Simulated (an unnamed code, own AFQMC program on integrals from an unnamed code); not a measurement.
**HBrF (doublet): AFQMC on the coupled-cluster ladder at distance Br1–H2 along a hydrogen transfer = 1.714 Å, cc-pVTZ**

Aim: compute HBrF (doublet) with auxiliary-field quantum Monte Carlo on the same integrals as coupled cluster, and set the energies side by side.

Program: unnamed code, Gaussian basis, and an in-house AFQMC program on its integrals; all values are calculated. Level of theory: cc-pVTZ, frozen cores. These are calculated values, not measurements.

To be run: PBE (unrestricted); CCSD(T) on UHF; r2SCAN (unrestricted); PBE0 (unrestricted); B3LYP (unrestricted); wB97M-V (unrestricted); CCSDT(Q) on UHF; B2PLYP (unrestricted); Phaseless AFQMC, CISD trial on UHF.

## (1) The geometry

The geometry derives from fragments relaxed apart (PBE0/def2-TZVP) and kept rigid, so it is no stationary point. A hydrogen atom is moved between rigid fragments. No spin-orbit coupling is included. The filled d shell of Br may be among the frozen orbitals whatever the setting's name suggests; the logs give the count.

3 atoms, charge 0, spin multiplicity 2.

Atoms are counted from 1 here; the program's logs count them from 0.

Bond lengths: Br1–H2 1.714 Å, H2–F3 0.900 Å. Angles: Br1–H2–F3 180.0°.

## (2) PBE (unrestricted)

in.yaml

```yaml
crystal:
  periodic: [false, false, false]
  atoms:
    - {symbol: Br, position_ang: [0.000000, 0.000000, -1.442667]}
    - {symbol: H, position_ang: [0.000000, 0.000000, 0.271333]}
    - {symbol: F, position_ang: [0.000000, 0.000000, 1.171333]}
basis:
  gaussian: {orbitals: cc-pVTZ}
magnetization: {spin_polarized: true, initial_magnetization: 1}
hamiltonian: {xc: {name: PBE}}
output: {orbitals: {seedname: orbitals}}
```

On the command line:

```
dft run in.yaml --threads 1 --pin off --events-out ev --progress --plain --max-ram 8192MiB --backend cpu
```

Log:

```text
Functional definition: PBE
  name "PBE"
  cite "Perdew, Burke & Ernzerhof, Phys. Rev. Lett. 77, 3865 (1996) doi:10.1103/PhysRevLett.77.3865"
  parent pbe
  parameter kappa = 0.804
  parameter beta = 0.06672455060314922
  exchange = pbe_x(kappa = kappa, mu = beta*pi^2/3)
  correlation = pbe_c(beta = beta)
580 factors; their error is unknown
mean field evaluation 1: about -72764.3463 eV, gradient 3.0e1 eV
mean field evaluation 2: about -72739.5362 eV, gradient 8.3e1 eV
mean field evaluation 4: about -72766.7836 eV, gradient 4.1e0 eV
mean field evaluation 8: about -72766.8636 eV, gradient 1.7e-1 eV
mean field evaluation 16: about -72766.8515 eV, gradient 1.2e-4 eV
mean field evaluation 32: about -72766.6020 eV, gradient 1.3e0 eV
mean field evaluation 64: about -72766.8515 eV, gradient 4.3e-3 eV
mean field evaluation 96: about -72766.3984 eV, gradient 3.5e0 eV
mean field -72766.85149487 eV, -2674.1324692929 hartree, gradient 1.4e-6 eV, S^2 0.752035; 8 other end points of the search recorded, 0 dependent functions left out
reference -72766.85151538 eV, -2674.1324700467 hartree; 23, 22 occupied and 64, 65 virtual orbitals, 580 factors
Total energy: -72766.85151538 eV, -2674.1324700467 hartree
```

Run time: 8 s. Hardware: 1 thread of AMD EPYC 7R13 (Zen 3), shared host; peak memory 1.8 GiB.

From the report: ⟨S²⟩ of the determinant 0.752 (pure doublet: 0.75).

## (3) CCSD(T) on UHF

in.yaml, as its differences from that of step 2:

```diff
@@ -9,3 +9,2 @@
 magnetization: {spin_polarized: true, initial_magnetization: 1}
-hamiltonian: {xc: {name: PBE}}
-output: {orbitals: {seedname: orbitals}}
+correlation: {method: ccsd_t, electrons: outside_noble_gas, hamiltonian_folder: ham}
```

On the command line:

```
dft run in.yaml --threads 1 --pin off --events-out ev --progress --plain --max-ram 24576MiB --backend cuda --devices 0, --max-vram 18GiB
```

Log:

```text
Functional definition: HF
  name "HF"
  cite "Fock, Z. Phys. 61, 126 (1930) doi:10.1007/BF01340294"
  parent pbe
  exchange = exact_x
  correlation = 0
552 factors; integrals over basis functions are off by at most 1.1e-3 eV
mean field evaluation 1: about -72719.9290 eV, gradient 2.1e1 eV
mean field evaluation 2: about -72719.9322 eV, gradient 2.1e1 eV
mean field evaluation 4: about -72721.5512 eV, gradient 1.6e0 eV
mean field evaluation 8: about -72721.5742 eV, gradient 4.1e-4 eV
mean field evaluation 16: about -72721.5709 eV, gradient 1.9e-1 eV
mean field evaluation 32: about -72721.3582 eV, gradient 2.5e-6 eV
mean field evaluation 64: about -72721.4300 eV, gradient 4.5e-1 eV
mean field evaluation 96: about -72721.3578 eV, gradient 1.7e-1 eV
mean field evaluation 128: about -72721.5742 eV, gradient 1.4e-4 eV
mean field -72721.57420564 eV, -2672.4685596038 hartree, gradient 3.5e-6 eV, S^2 0.758908; 9 other end points of the search recorded, 0 dependent functions left out
determinant -72721.57420564 eV, -2672.4685596038 hartree, with singles and doubles -72733.37630213 eV, -2672.9022786499 hartree
determinant -72721.35816002 eV, -2672.4606200737 hartree, with singles and doubles -72733.21558800 eV, -2672.8963725147 hartree
determinant -72721.57420564 eV, -2672.4685596038 hartree, with singles and doubles -72733.38515815 eV, -2672.9026041027 hartree
determinant -72721.35816002 eV, -2672.4606200737 hartree, with singles and doubles -72733.22238951 eV, -2672.8966224657 hartree
15 core orbitals not correlated: weight in the atoms' cores, before any rotation towards them, 1.000 or more for the frozen orbitals, at most 0.000 for the correlated occupied ones
reference -72721.57420564 eV, -2672.4685596038 hartree; 8, 7 occupied and 64, 65 virtual orbitals, 552 factors
second order -11.26536087 eV of doubles, -0.00000000 eV of singles
cycle   1  -11.81095337 eV  change   -8.7e-7 eV  update   2.3e-6
perturbative correction -0.32659662 eV, -0.0120022045 hartree
Total energy: -72733.71175563 eV, -2672.9146063390 hartree
```

Wall time 13 s (1 × NVIDIA H100 80GB HBM3 with 1 thread of AMD EPYC 7R13 (Zen 3), shared host); peak host memory 1.8 GiB.

From the report: ⟨S²⟩ of the determinant 0.759 (pure doublet: 0.75); correlation -12.1375 eV; T1 0.009; largest double amplitude 0.04.

This run also writes the integrals to the folder ham.

## (4) r2SCAN (unrestricted)

in.yaml, as its differences from that of step 3:

```diff
@@ -9,2 +9,2 @@
 magnetization: {spin_polarized: true, initial_magnetization: 1}
-correlation: {method: ccsd_t, electrons: outside_noble_gas, hamiltonian_folder: ham}
+hamiltonian: {xc: {name: r2SCAN}}
```

On the command line:

```
dft run in.yaml --threads 1 --pin off --events-out ev --progress --plain --max-ram 8192MiB --backend cpu
```

Log:

```text
Functional definition: r2SCAN
  name "r2SCAN"
  cite "Furness, Kaplan, Ning, Perdew & Sun, J. Phys. Chem. Lett. 11, 8208 (2020) doi:10.1021/acs.jpclett.0c02405"
  cite "Furness, Kaplan, Ning, Perdew & Sun, J. Phys. Chem. Lett. 11, 9248 (2020) doi:10.1021/acs.jpclett.0c03077"
  parent r2scan
  parameter k0 = 0.174
  parameter k1 = 0.065
  parameter a1 = 4.9479
  exchange = r2scan_x(k0 = k0, k1 = k1, a1 = a1)
  correlation = r2scan_c
580 factors; their error is unknown
mean field evaluation 1: about -72776.1484 eV, gradient 2.8e1 eV
mean field evaluation 2: about -72755.3886 eV, gradient 7.5e1 eV
mean field evaluation 4: about -72778.3843 eV, gradient 3.3e0 eV
mean field evaluation 8: about -72778.4038 eV, gradient 1.2e-1 eV
mean field evaluation 16: about -72778.4038 eV, gradient 4.8e-5 eV
mean field evaluation 32: about -72778.4038 eV, gradient 9.1e-3 eV
mean field evaluation 64: about -72778.3135 eV, gradient 5.6e-4 eV
mean field evaluation 96: about -72778.4011 eV, gradient 3.8e-2 eV
mean field -72778.40381293 eV, -2674.5570091512 hartree, gradient 6.5e-6 eV, S^2 0.754015; 10 other end points of the search recorded, 0 dependent functions left out
reference -72778.40381939 eV, -2674.5570093886 hartree; 23, 22 occupied and 64, 65 virtual orbitals, 580 factors
Total energy: -72778.40381939 eV, -2674.5570093886 hartree
```

Wall time 20 s (1 thread of AMD EPYC 7R13 (Zen 3), shared host); peak memory 1.8 GiB.

From the report: ⟨S²⟩ of the determinant 0.754 (pure doublet: 0.75).

## (5) PBE0 (unrestricted)

in.yaml, as its differences from that of step 4:

```diff
@@ -9,2 +9,3 @@
 magnetization: {spin_polarized: true, initial_magnetization: 1}
-hamiltonian: {xc: {name: r2SCAN}}
+hamiltonian: {xc: {name: PBE0}}
+output: {orbitals: {seedname: orbitals}}
```

Same command.

Log:

```text
Functional definition: PBE0
  name "PBE0"
  cite "Adamo & Barone, J. Chem. Phys. 110, 6158 (1999) doi:10.1063/1.478522"
  cite "Perdew, Burke & Ernzerhof, Phys. Rev. Lett. 77, 3865 (1996) doi:10.1103/PhysRevLett.77.3865"
  parent pbe
  parameter a = 0.25
  parameter kappa = 0.804
  parameter beta = 0.06672455060314922
  exchange = (1 - a)*pbe_x(kappa = kappa, mu = beta*pi^2/3) + a*exact_x
  correlation = pbe_c(beta = beta)
619 factors; their error is unknown
mean field evaluation 1: about -72767.0100 eV, gradient 2.6e1 eV
mean field evaluation 2: about -72750.4199 eV, gradient 6.7e1 eV
mean field evaluation 4: about -72769.0165 eV, gradient 3.5e0 eV
mean field evaluation 8: about -72769.0553 eV, gradient 1.0e-1 eV
mean field evaluation 16: about -72769.2815 eV, gradient 1.7e-5 eV
mean field -72769.28148415 eV, -2674.2217697518 hartree, gradient 1.7e-5 eV, S^2 0.753285; 0 other end points of the search recorded, 0 dependent functions left out
reference -72769.28149938 eV, -2674.2217703118 hartree; 23, 22 occupied and 64, 65 virtual orbitals, 619 factors
Total energy: -72769.28149938 eV, -2674.2217703118 hartree
```

Run time: 1.9 s. Hardware: 1 thread of AMD EPYC 7R13 (Zen 3), shared host; peak memory 1.8 GiB.

From the report: ⟨S²⟩ of the determinant 0.753 (pure doublet: 0.75).

## (6) B3LYP (unrestricted)

in.yaml, as its differences from that of step 5:

```diff
@@ -9,3 +9,2 @@
 magnetization: {spin_polarized: true, initial_magnetization: 1}
-hamiltonian: {xc: {name: PBE0}}
-output: {orbitals: {seedname: orbitals}}
+hamiltonian: {xc: {name: B3LYP}}
```

The command is unchanged.

Log:

```text
Functional definition: B3LYP
  name "B3LYP"
  cite "Stephens, Devlin, Chabalowski & Frisch, J. Phys. Chem. 98, 11623 (1994) doi:10.1021/j100096a001"
  cite "Becke, Phys. Rev. A 38, 3098 (1988) doi:10.1103/PhysRevA.38.3098"
  cite "Lee, Yang & Parr, Phys. Rev. B 37, 785 (1988) doi:10.1103/PhysRevB.37.785"
  cite "Vosko, Wilk & Nusair, Can. J. Phys. 58, 1200 (1980) doi:10.1139/p80-159"
  parameter a0 = 0.2
  parameter ax = 0.72
  parameter ac = 0.81
  exchange = (1 - a0 - ax)*slater_x + ax*b88_x + a0*exact_x
  correlation = (1 - ac)*vwn_rpa_c + ac*lyp_c
610 factors; their error is unknown
mean field evaluation 1: about -72778.4313 eV, gradient 2.8e1 eV
mean field evaluation 2: about -72759.4730 eV, gradient 7.2e1 eV
mean field evaluation 4: about -72780.6312 eV, gradient 3.6e0 eV
mean field evaluation 8: about -72780.8504 eV, gradient 1.7e-1 eV
mean field evaluation 16: about -72780.8504 eV, gradient 2.7e-5 eV
mean field -72780.85043595 eV, -2674.6469208887 hartree, gradient 2.5e-6 eV, S^2 0.752347; 1 other end points of the search recorded, 0 dependent functions left out
reference -72780.85059142 eV, -2674.6469266023 hartree; 23, 22 occupied and 64, 65 virtual orbitals, 610 factors
Total energy: -72780.85059142 eV, -2674.6469266023 hartree
```

Run time: 4.3 s. Hardware: 1 thread of AMD EPYC 7R13 (Zen 3), shared host; peak memory 1.8 GiB.

From the report: ⟨S²⟩ of the determinant 0.752 (pure doublet: 0.75).

## (7) wB97M-V (unrestricted)

in.yaml, as its differences from that of step 6:

```diff
@@ -9,2 +9,3 @@
 magnetization: {spin_polarized: true, initial_magnetization: 1}
-hamiltonian: {xc: {name: B3LYP}}
+hamiltonian: {xc: {name: wB97M-V}}
+output: {orbitals: {seedname: orbitals}}
```

Same command.

Log:

```text
Functional definition: wB97M-V
  name "wB97M-V"
  cite "Mardirossian & Head-Gordon, J. Chem. Phys. 144, 214110 (2016) doi:10.1063/1.4952647"
  cite "Becke, J. Chem. Phys. 107, 8554 (1997) doi:10.1063/1.475007"
  cite "Vydrov & Van Voorhis, J. Chem. Phys. 133, 244103 (2010) doi:10.1063/1.3521275"
  # Of w^i u^j: cxij and so on, Table III.
  parameter omega = 0.3/bohr
  parameter cx = 0.15
  parameter cx01 = 1.007
  parameter cx10 = 0.259
  parameter css00 = 0.443
  parameter css04 = -1.437
  parameter css10 = -4.535
  parameter css20 = -3.390
  parameter css43 = 4.278
  parameter cos00 = 1.000
  parameter cos10 = 1.358
  parameter cos20 = 2.924
  parameter cos21 = -8.812
  parameter cos60 = -1.390
  parameter cos61 = 9.142
  parameter b = 6.0
  parameter c = 0.01
  gx(w, u) = 1 - cx + cx01*u + cx10*w
  gss(w, u) = css00 + css04*u^4 + css10*w + css20*w^2 + css43*w^4*u^3
  gos(w, u) = cos00 + cos10*w + (cos20 + cos21*u)*w^2 + (cos60 + cos61*u)*w^6
  exchange = spin_sum(e_x_unif_sr(omega)*gx(b97_w, b97_u_x)) + cx*exact_x_sr(omega) + exact_x_lr(omega)
  correlation = spin_sum(e_c_pw_mod_same_spin*gss(b97_w, b97_u_same))
      + integral(e_c_pw_mod_opposite_spin*gos(b97_w_opposite, b97_u_opposite)) + vv10(b, c)
602 factors; their error is unknown
99 factors; integrals over basis functions are off by at most 4.5e-5 eV
mean field evaluation 1: about -72773.1616 eV, gradient 2.5e1 eV
mean field evaluation 2: about -72772.8988 eV, gradient 3.0e1 eV
mean field evaluation 4: about -72775.1156 eV, gradient 4.2e-1 eV
mean field evaluation 8: about -72775.2474 eV, gradient 1.8e-2 eV
mean field evaluation 16: about -72775.2474 eV, gradient 7.1e-5 eV
mean field -72775.24742329 eV, -2674.4410139714 hartree, gradient 7.1e-6 eV, S^2 0.752273; 1 other end points of the search recorded, 0 dependent functions left out
reference -72775.24744829 eV, -2674.4410148901 hartree; 23, 22 occupied and 64, 65 virtual orbitals, 602 factors
Total energy: -72775.24744829 eV, -2674.4410148901 hartree
```

Run time: 16 s. Hardware: 1 thread of AMD EPYC 7R13 (Zen 3), shared host; peak memory 1.8 GiB.

From the report: ⟨S²⟩ of the determinant 0.752 (pure doublet: 0.75).

(Part 1 of 2 ends here.)
